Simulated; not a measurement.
# SrIr2: energies, forces and stress near the listed structure

Aim: see how energy, forces, stress and gap of SrIr2 answer to further strains and shifts, swapped elements, distortions that keep the symmetry, other functionals. Nothing is relaxed unless a step says so.

Computed with an electronic-structure code (DFT PBEsol, scalar-relativistic, plane waves, PAW, unless a step's input says otherwise).

## (1) The system as given

The structure is cubic, space group Fd-3m (No. 227). The conventional cell has a = 7.849 Å, b = 7.849 Å, c = 7.849 Å, α = 90.00°, β = 90.00°, γ = 90.00°. Sr (site symmetry -43m) is surrounded by 12 Ir at 3.25 Å and 4 Sr at 3.40 Å. Ir (site symmetry -3m) has 6 Ir at 2.78 Å as nearest neighbours.

Coordinates:

```
Sr Ir
1.0
     0.00000    3.92450    3.92450
     3.92450    0.00000    3.92450
     3.92450    3.92450    0.00000
Sr Ir
2 4
Direct
  0.50000 0.50000 0.50000
  0.75000 0.75000 0.75000
  0.12500 0.12500 0.12500
  0.62500 0.12500 0.12500
  0.12500 0.12500 0.62500
  0.12500 0.62500 0.12500
```

The structure comes from the Crystallography Open Database.

## (2) A change within the space group

The change: strain xx, yy, zz, yz, xz, xy = +4.7, +4.7, +4.7, +0.0, +0.0, +0.0 %.

File input.yaml:

```yaml
crystal:
  lattice:
    - [0.0, 4.1073817, 4.1073817]
    - [4.1073817, 0.0, 4.1073817]
    - [4.1073817, 4.1073817, 0.0]
  atoms:
    - { symbol: Sr, position: [0.5, 0.5, 0.5] }
    - { symbol: Sr, position: [0.75, 0.75, 0.75] }
    - { symbol: Ir, position: [0.125, 0.125, 0.125] }
    - { symbol: Ir, position: [0.625, 0.125, 0.125] }
    - { symbol: Ir, position: [0.125, 0.125, 0.625] }
    - { symbol: Ir, position: [0.125, 0.625, 0.125] }
basis:
  ecutwfc: 420
kpoints:
  mp_grid: { grid: [8, 8, 8] }
hamiltonian:
  xc: pbesol
scf:
  occupations: { method: gaussian, width: 0.1 }
output:
  forces: true
  stress: true
  eigenvalues: true
```

Standard output, shortened:

```text
Warning: RAYON_NUM_THREADS=1 ignored (pool sized by the plan → 1); use --threads N
[...]
Pseudopotentials: kind: paw
Pseudopotential: Sr, paw, valence charge 10, recommended cutoff 420 eV (normal), Sr.paw
Pseudopotential: Ir, paw, valence charge 17, recommended cutoff 420 eV (normal), Ir.paw
Functional definition: PBEsol
[...]
Crystal: 6 atoms, lattice volume = 138.588 Å³
Basis set: ecut = 420 eV, 2733 PW (Γ), exchange–correlation on 80×80×80 points (8 copies of the dense FFT grid, shifted against one another)
Bands: 53, of which v1, the nominal top of the filled ones, is band 44 counted from 1 (43 counted from 0)
Symmetry: 48 space group operations
Space group: Fd-3m (ITA 227), of the structure as read, at distance tolerance 5.2e-5 Å
k-points: 29 of 512
[...]
SCF iter   1: F=—  HF=-54179.712007 eV  |F-HF|=—  |Δ(HF+E_count)|=         —  Δρ=6.70e-3  dr2=7.30e-2  ethr=1.77e-3  ⟨swp⟩=9.0  Hψ=6645  notcnv=0  defer=3
[...]
SCF iter   8: F=-54179.698217 eV  HF=-54179.698217 eV  |F-HF|=6.62e-10  |Δ(HF+E_count)|=   3.28e-8  Δρ=1.52e-6  dr2=3.24e-9  ethr=1.14e-10  ⟨swp⟩=10.3  Hψ=6995  notcnv=0
[...]
SCF converged after 8 iterations
Free energy (F): -54179.698217 eV
[...]
E sigma→0 (E₀):  -54179.676084 eV
Entropy (-TS):   -0.044266 eV (-7.378 meV/atom)
Fermi energy:    13.132058 eV
[...]
--- Forces (eV/Å), atoms counted from 1 ---
  atom   1  Sr     0.00000000    -0.00000000     0.00000000
  atom   2  Sr     0.00000000    -0.00000000     0.00000000
  atom   3  Ir     0.00000000     0.00000000     0.00000000
  atom   4  Ir     0.00000000    -0.00000000    -0.00000000
  atom   5  Ir     0.00000000    -0.00000000    -0.00000000
  atom   6  Ir     0.00000000    -0.00000000    -0.00000000
[...]
--- Stress (GPa, compression-positive) ---
      -21.426209      -0.000000       0.000000
       -0.000000     -21.426209       0.000000
        0.000000       0.000000     -21.426209
  P = ⅓ Tr σ = -21.4262 GPa (-214.262 kbar)
--- Band table (eV; the first three rows and the last of 29) ---
[...]
```

It took 7.3 s on 1 thread of an x86-64 CPU, shared host; peak memory 0.54 GiB.

## (3) A change within the space group

What differs from the listed cell: strain xx, yy, zz, yz, xz, xy = -3.1, -3.1, -3.1, +0.0, +0.0, +0.0 %.

input.yaml, as its differences from that of step 2:

```diff
@@ -2,5 +2,5 @@
   lattice:
-    - [0.0, 4.1073817, 4.1073817]
-    - [4.1073817, 0.0, 4.1073817]
-    - [4.1073817, 4.1073817, 0.0]
+    - [0.0, 3.80174164, 3.80174164]
+    - [3.80174164, 0.0, 3.80174164]
+    - [3.80174164, 3.80174164, 0.0]
   atoms:
@@ -24 +24,2 @@
   eigenvalues: true
+  populations: true
```

Standard output, shortened:

```text
Warning: RAYON_NUM_THREADS=1 ignored (pool sized by the plan → 1); use --threads N
[...]
[... 4 set-up lines as earlier in the session ...]
[...]
Crystal: 6 atoms, lattice volume = 109.895 Å³
Basis set: ecut = 420 eV, 2109 PW (Γ), exchange–correlation on 72×72×72 points (8 copies of the dense FFT grid, shifted against one another)
Bands: 53, of which v1, the nominal top of the filled ones, is band 44 counted from 1 (43 counted from 0)
[... 1 set-up line as earlier in the session ...]
Space group: Fd-3m (ITA 227), of the structure as read, at distance tolerance 4.8e-5 Å
k-points: 29 of 512
[...]
SCF iter   1: F=—  HF=-54181.933931 eV  |F-HF|=—  |Δ(HF+E_count)|=         —  Δρ=5.30e-3  dr2=1.82e-2  ethr=1.77e-3  ⟨swp⟩=8.3  Hψ=6594  notcnv=0  defer=7
[...]
Free energy (F): -54181.934345 eV
[...]
E sigma→0 (E₀):  -54181.917714 eV
Entropy (-TS):   -0.033262 eV (-5.544 meV/atom)
Fermi energy:    17.674893 eV
[...]
--- Forces (eV/Å), atoms counted from 1 ---
  atom   1  Sr    -0.00000000    -0.00000000     0.00000000
  atom   2  Sr    -0.00000000    -0.00000000     0.00000000
  atom   3  Ir     0.00000000    -0.00000000    -0.00000000
  atom   4  Ir     0.00000000    -0.00000000     0.00000000
  atom   5  Ir     0.00000000    -0.00000000    -0.00000000
  atom   6  Ir     0.00000000    -0.00000000    -0.00000000
[...]
--- Stress (GPa, compression-positive) ---
        2.444252      -0.000000       0.000000
       -0.000000       2.444252       0.000000
        0.000000      -0.000000       2.444252
  P = ⅓ Tr σ = 2.4443 GPa (24.443 kbar)
--- Band table (eV; the first three rows and the last of 29) ---
[...]
--- Löwdin populations: 6 sites ---
  site symbol       q [e]
     0     Sr      8.5835
     1     Sr      8.5835
     2     Ir     17.3383
     3     Ir     17.3383
     4     Ir     17.3383
     5     Ir     17.3383
  spilling = 0.016816 (of n_electrons = 88.000000)
```

Run time: 7.3 s. Hardware: 1 thread of an x86-64 CPU, shared host; peak memory 0.49 GiB.

By site:

| atom | Löwdin electrons |
| --- | --- |
| Sr1 | 8.58 |
| Sr2 | 8.58 |
| Ir3 | 17.34 |
| Ir4 | 17.34 |
| Ir5 | 17.34 |
| Ir6 | 17.34 |

The Löwdin counts miss 1.48 of the 88 electrons, which the atomic orbitals do not span, so they are no charges.

## (4) A distortion of lower symmetry

Against the listed cell: strain xx, yy, zz, yz, xz, xy = -3.4, -3.4, -3.4, -6.0, -6.0, -6.0 %; atoms moved by 0.06 Å root mean square, at most 0.12 Å.

File input.yaml:

```yaml
crystal:
  lattice:
    - [-0.47094, 3.553987955, 3.553987955]
    - [3.553987955, -0.47094, 3.553987955]
    - [3.553987955, 3.553987955, -0.47094]
  atoms:
    - { symbol: Sr, position: [0.4911827167, 0.4911827167, 0.4911827167] }
    - { symbol: Sr, position: [0.7512085368, 0.7512085368, 0.7512085368] }
    - { symbol: Ir, position: [0.1275326538, 0.1275326538, 0.1275326538] }
    - { symbol: Ir, position: [0.6189182414, 0.1305789257, 0.1305789257] }
    - { symbol: Ir, position: [0.1305789257, 0.1305789257, 0.6189182414] }
    - { symbol: Ir, position: [0.1305789257, 0.6189182414, 0.1305789257] }
basis:
  ecutwfc: 420
kpoints:
  mp_grid: { grid: [9, 9, 9] }
hamiltonian:
  xc: pbesol
scf:
  occupations: { method: gaussian, width: 0.1 }
output:
  forces: true
  stress: true
  eigenvalues: true
```

Standard output, shortened:

```text
Warning: RAYON_NUM_THREADS=1 ignored (pool sized by the plan → 1); use --threads N
[...]
[... 4 set-up lines as earlier in the session ...]
[...]
Crystal: 6 atoms, lattice volume = 107.520 Å³
Basis set: ecut = 420 eV, 2125 PW (Γ), exchange–correlation on 72×72×72 points (8 copies of the dense FFT grid, shifted against one another)
Bands: 53, of which v1, the nominal top of the filled ones, is band 44 counted from 1 (43 counted from 0)
Symmetry: 6 space group operations
Space group: R3m (ITA 160), of the structure as read, at distance tolerance 4.8e-5 Å
k-points: 85 of 729 (time reversal used)
[...]
SCF iter   1: F=—  HF=-54180.501422 eV  |F-HF|=—  |Δ(HF+E_count)|=         —  Δρ=7.96e-3  dr2=5.91e-2  ethr=1.77e-3  ⟨swp⟩=8.0  Hψ=19269  notcnv=0  defer=17
[...]
SCF iter   8: F=-54180.494552 eV  HF=-54180.494552 eV  |F-HF|=2.79e-8  |Δ(HF+E_count)|=   1.26e-7  Δρ=3.35e-6  dr2=3.28e-8  ethr=1.14e-10  ⟨swp⟩=10.2  Hψ=19773  notcnv=0
[...]
SCF converged after 8 iterations
Free energy (F): -54180.494552 eV
[...]
E sigma→0 (E₀):  -54180.477388 eV
Entropy (-TS):   -0.034328 eV (-5.721 meV/atom)
Fermi energy:    18.335081 eV
[...]
--- Forces (eV/Å), atoms counted from 1 ---
  atom   1  Sr     1.15871313     1.15871313     1.15871313
  atom   2  Sr    -0.22589592    -0.22589592    -0.22589592
  atom   3  Ir    -0.95851791    -0.95851791    -0.95851791
  atom   4  Ir    -0.84050195     0.43309531     0.43309531
  atom   5  Ir     0.43309531     0.43309531    -0.84050195
  atom   6  Ir     0.43309531    -0.84050195     0.43309531
[...]
--- Stress (GPa, compression-positive) ---
       11.872877       9.068647       9.068647
        9.068647      11.872877       9.068647
        9.068647       9.068647      11.872877
  P = ⅓ Tr σ = 11.8729 GPa (118.729 kbar)
--- Band table (eV; the first three rows and the last of 85) ---
[...]
```

It took 25 s on 1 thread of an x86-64 CPU, shared host; peak memory 0.62 GiB.

## (5) Substitution of an element, cell strained: Ir → Hf, first probe

What differs from the listed cell: Hf takes all sites of Ir, and lengths are scaled by 1.086 as a first guess of the size; strain xx, yy, zz, yz, xz, xy = +3.6, +3.6, +3.6, +0.0, +0.0, +0.0 %.

File input.yaml:

```yaml
crystal:
  lattice:
    - [0.0, 4.4156344897, 4.4156344897]
    - [4.4156344897, 0.0, 4.4156344897]
    - [4.4156344897, 4.4156344897, 0.0]
  atoms:
    - { symbol: Sr, position: [0.5, 0.5, 0.5] }
    - { symbol: Sr, position: [0.75, 0.75, 0.75] }
    - { symbol: Hf, position: [0.125, 0.125, 0.125] }
    - { symbol: Hf, position: [0.625, 0.125, 0.125] }
    - { symbol: Hf, position: [0.125, 0.125, 0.625] }
    - { symbol: Hf, position: [0.125, 0.625, 0.125] }
basis:
  ecutwfc: 420
kpoints:
  mp_grid: { grid: [4, 4, 4] }
hamiltonian:
  xc: pbesol
scf:
  occupations: { method: gaussian, width: 0.1 }
output:
  forces: true
  stress: true
  eigenvalues: true
```

Standard output, shortened:

```text
Warning: RAYON_NUM_THREADS=1 ignored (pool sized by the plan → 1); use --threads N
[...]
[... 2 set-up lines as earlier in the session ...]
Pseudopotential: Hf, paw, valence charge 26, recommended cutoff 420 eV (normal), Hf.paw
[... 1 set-up line as earlier in the session ...]
[...]
Crystal: 6 atoms, lattice volume = 172.191 Å³
Basis set: ecut = 420 eV, 3383 PW (Γ), exchange–correlation on 90×90×90 points (8 copies of the dense FFT grid, shifted against one another)
Bands: 75, of which v1, the nominal top of the filled ones, is band 62 counted from 1 (61 counted from 0)
[... 1 set-up line as earlier in the session ...]
Space group: Fd-3m (ITA 227), of the structure as read, at distance tolerance 5.6e-5 Å
k-points: 8 of 64
[...]
SCF iter   1: F=—  HF=-69372.719020 eV  |F-HF|=—  |Δ(HF+E_count)|=         —  Δρ=5.63e-3  dr2=1.29e-1  ethr=1.77e-3  ⟨swp⟩=7.2  Hψ=2325  notcnv=0
[...]
SCF iter   8: F=-69372.693660 eV  HF=-69372.693660 eV  |F-HF|=6.77e-9  |Δ(HF+E_count)|=   4.54e-7  Δρ=4.23e-6  dr2=3.09e-8  ethr=8.06e-11  ⟨swp⟩=9.8  Hψ=3195  notcnv=0
[...]
SCF converged after 8 iterations
Free energy (F): -69372.693660 eV
[...]
E sigma→0 (E₀):  -69372.652914 eV
Entropy (-TS):   -0.081492 eV (-13.582 meV/atom)
Fermi energy:    13.413314 eV
[...]
--- Forces (eV/Å), atoms counted from 1 ---
  atom   1  Sr    -0.00000000     0.00000000     0.00000000
  atom   2  Sr    -0.00000000    -0.00000000    -0.00000000
  atom   3  Hf    -0.00000000     0.00000000    -0.00000000
  atom   4  Hf     0.00000000     0.00000000     0.00000000
  atom   5  Hf    -0.00000000     0.00000000    -0.00000000
  atom   6  Hf    -0.00000000     0.00000000     0.00000000
[...]
--- Stress (GPa, compression-positive) ---
       -0.806894       0.000000      -0.000000
        0.000000      -0.806894       0.000000
       -0.000000       0.000000      -0.806894
  P = ⅓ Tr σ = -0.8069 GPa (-8.069 kbar)
--- Band table (eV; the first three rows and the last of 8) ---
[...]
```

It took 5 s on 1 thread of an x86-64 CPU, shared host; peak memory 0.54 GiB.

## (6) Substitution of an element, cell strained: Ir → Hf

input.yaml, as its differences from that of step 5:

```diff
@@ -15,3 +15,3 @@
 kpoints:
-  mp_grid: { grid: [4, 4, 4] }
+  mp_grid: { grid: [8, 8, 8] }
 hamiltonian:
@@ -24 +24,2 @@
   eigenvalues: true
+  populations: true
```

Standard output, shortened:

```text
Warning: RAYON_NUM_THREADS=1 ignored (pool sized by the plan → 1); use --threads N
[...]
[... 4 set-up lines as earlier in the session ...]
[...]
Crystal: 6 atoms, lattice volume = 172.191 Å³
Basis set: ecut = 420 eV, 3383 PW (Γ), exchange–correlation on 90×90×90 points (8 copies of the dense FFT grid, shifted against one another)
Bands: 75, of which v1, the nominal top of the filled ones, is band 62 counted from 1 (61 counted from 0)
[... 2 set-up lines as earlier in the session ...]
k-points: 29 of 512
[...]
SCF iter   1: F=—  HF=-69372.742568 eV  |F-HF|=—  |Δ(HF+E_count)|=         —  Δρ=5.50e-3  dr2=1.38e-1  ethr=1.77e-3  ⟨swp⟩=7.3  Hψ=8488  notcnv=0
[...]
Free energy (F): -69372.715574 eV
[...]
E sigma→0 (E₀):  -69372.683299 eV
Entropy (-TS):   -0.064551 eV (-10.759 meV/atom)
Fermi energy:    13.425284 eV
[...]
--- Forces (eV/Å), atoms counted from 1 ---
  atom   1  Sr     0.00000000     0.00000000    -0.00000000
  atom   2  Sr     0.00000000    -0.00000000    -0.00000000
  atom   3  Hf    -0.00000000     0.00000000     0.00000000
  atom   4  Hf     0.00000000    -0.00000000     0.00000000
  atom   5  Hf     0.00000000     0.00000000    -0.00000000
  atom   6  Hf     0.00000000     0.00000000    -0.00000000
[...]
--- Stress (GPa, compression-positive) ---
       -0.982021       0.000000      -0.000000
        0.000000      -0.982021       0.000000
        0.000000       0.000000      -0.982021
  P = ⅓ Tr σ = -0.9820 GPa (-9.820 kbar)
--- Band table (eV; the first three rows and the last of 29) ---
[...]
--- Löwdin populations: 6 sites ---
  site symbol       q [e]
     0     Sr      8.7885
     1     Sr      8.7885
     2     Hf     26.3933
     3     Hf     26.3933
     4     Hf     26.3933
     5     Hf     26.3933
  spilling = 0.006851 (of n_electrons = 124.000000)
```

Run time: 18 s. Hardware: 1 thread of an x86-64 CPU, shared host; peak memory 0.65 GiB.

By site:

| atom | Löwdin electrons |
| --- | --- |
| Sr1 | 8.79 |
| Sr2 | 8.79 |
| Hf3 | 26.39 |
| Hf4 | 26.39 |
| Hf5 | 26.39 |
| Hf6 | 26.39 |

The Löwdin counts miss 0.85 of the 124 electrons, which the atomic orbitals do not span, so they are no charges.

## (7) Another functional, on a distorted cell: r2SCAN

The change: strain xx, yy, zz, yz, xz, xy = -3.7, -3.7, -3.7, +0.0, +0.0, +0.0 %.

File input.yaml:

```yaml
crystal:
  lattice:
    - [0.0, 3.779175765, 3.779175765]
    - [3.779175765, 0.0, 3.779175765]
    - [3.779175765, 3.779175765, 0.0]
  atoms:
    - { symbol: Sr, position: [0.5, 0.5, 0.5] }
    - { symbol: Sr, position: [0.75, 0.75, 0.75] }
    - { symbol: Ir, position: [0.125, 0.125, 0.125] }
    - { symbol: Ir, position: [0.625, 0.125, 0.125] }
    - { symbol: Ir, position: [0.125, 0.125, 0.625] }
    - { symbol: Ir, position: [0.125, 0.625, 0.125] }
basis:
  ecutwfc: 500
kpoints:
  mp_grid: { grid: [8, 8, 8] }
hamiltonian:
  xc: r2scan
scf:
  occupations: { method: gaussian, width: 0.1 }
output:
  forces: true
  stress: true
  eigenvalues: true
```

Standard output, shortened:

```text
Warning: RAYON_NUM_THREADS=1 ignored (pool sized by the plan → 1); use --threads N
[...]
[... 1 set-up line as earlier in the session ...]
Pseudopotential: Sr, paw, valence charge 10, recommended cutoff 500 eV (meta_gga), Sr.paw
Pseudopotential: Ir, paw, valence charge 17, recommended cutoff 500 eV (meta_gga), Ir.paw
Functional definition: r2SCAN
[...]
Crystal: 6 atoms, lattice volume = 107.950 Å³
Basis set: ecut = 500 eV, 2733 PW (Γ), exchange–correlation on 160×160×160 points (64 copies of the dense FFT grid, shifted against one another)
Bands: 53, of which v1, the nominal top of the filled ones, is band 44 counted from 1 (43 counted from 0)
[... 2 set-up lines as earlier in the session ...]
k-points: 29 of 512
[...]
SCF iter   1: F=—  HF=-54906.690469 eV  |F-HF|=—  |Δ(HF+E_count)|=         —  Δρ=1.57e-2  dr2=3.60e-1  dr2_τ=2.17e-1  ethr=1.77e-3  ⟨swp⟩=8.9  Hψ=6828  notcnv=0  defer=15
[...]
SCF iter   8: F=-54906.916888 eV  HF=-54906.916888 eV  |F-HF|=1.62e-9  |Δ(HF+E_count)|=   8.23e-8  Δρ=1.99e-6  dr2=2.65e-9  dr2_τ=5.03e-10  ethr=1.14e-10  ⟨swp⟩=11.7  Hψ=7012  notcnv=0
[...]
SCF converged after 8 iterations
Free energy (F): -54906.916888 eV
[...]
E sigma→0 (E₀):  -54906.902174 eV
Entropy (-TS):   -0.029429 eV (-4.905 meV/atom)
Fermi energy:    18.170725 eV
[...]
--- Forces (eV/Å), atoms counted from 1 ---
  atom   1  Sr    -0.00000000     0.00000000     0.00000000
  atom   2  Sr    -0.00000000     0.00000000    -0.00000000
  atom   3  Ir     0.00000000     0.00000000    -0.00000000
  atom   4  Ir     0.00000000    -0.00000000     0.00000000
  atom   5  Ir     0.00000000     0.00000000     0.00000000
  atom   6  Ir     0.00000000    -0.00000000     0.00000000
[...]
--- Stress (GPa, compression-positive) ---
        9.995863      -0.000000       0.000000
        0.000000       9.995863      -0.000000
       -0.000000       0.000000       9.995863
  P = ⅓ Tr σ = 9.9959 GPa (99.959 kbar)
--- Band table (eV; the first three rows and the last of 29) ---
[...]
```

It took 12 s on 1 thread of an x86-64 CPU, shared host; peak memory 0.78 GiB.

## (8) Results

```
step                                                case  energy (meV/atom)  pressure (GPa)  largest force (eV/Å)  gap on the mesh (eV)
                                listed cell, run earlier                  0           -11.1                  0.00                  0.00
   2                     a change within the space group             +316.1           -21.4                  0.00                  0.00
   3                     a change within the space group              -57.5             2.4                  0.00                  0.00
   4                      a distortion of lower symmetry            +182.5*            11.9                  2.01                  0.00
   6  substitution of an element, cell strained: Ir → Hf                n/a            -1.0                  0.00                  0.00
   7     another functional, on a distorted cell: r2SCAN                n/a            10.0                  0.00                  0.00
```

Energies are counted from the listed cell, with the smearing taken to zero; a star marks another k mesh, which can shift energies by itself, so starred rows don't rank against the others. Other atoms or functionals have another zero of energy (n/a). A gap of 0.00 means none on the mesh at this level.

In words: The listed cell carries -11.1 GPa and forces up to 0.00 eV/Å at this level, so it is not this functional's equilibrium. Step 3 lies 57.5 meV/atom under the listed cell, so the listed cell is not the lowest arrangement at this level. The costliest is step 2, at 316 meV/atom. Among the distorted cells of the listed formula and level the largest force, 2.01 eV/Å, acts on Sr1 in step 4. The distorted cells of the listed formula and level show no gap on the mesh. The runs treat Hf, Ir without spin-orbit coupling.
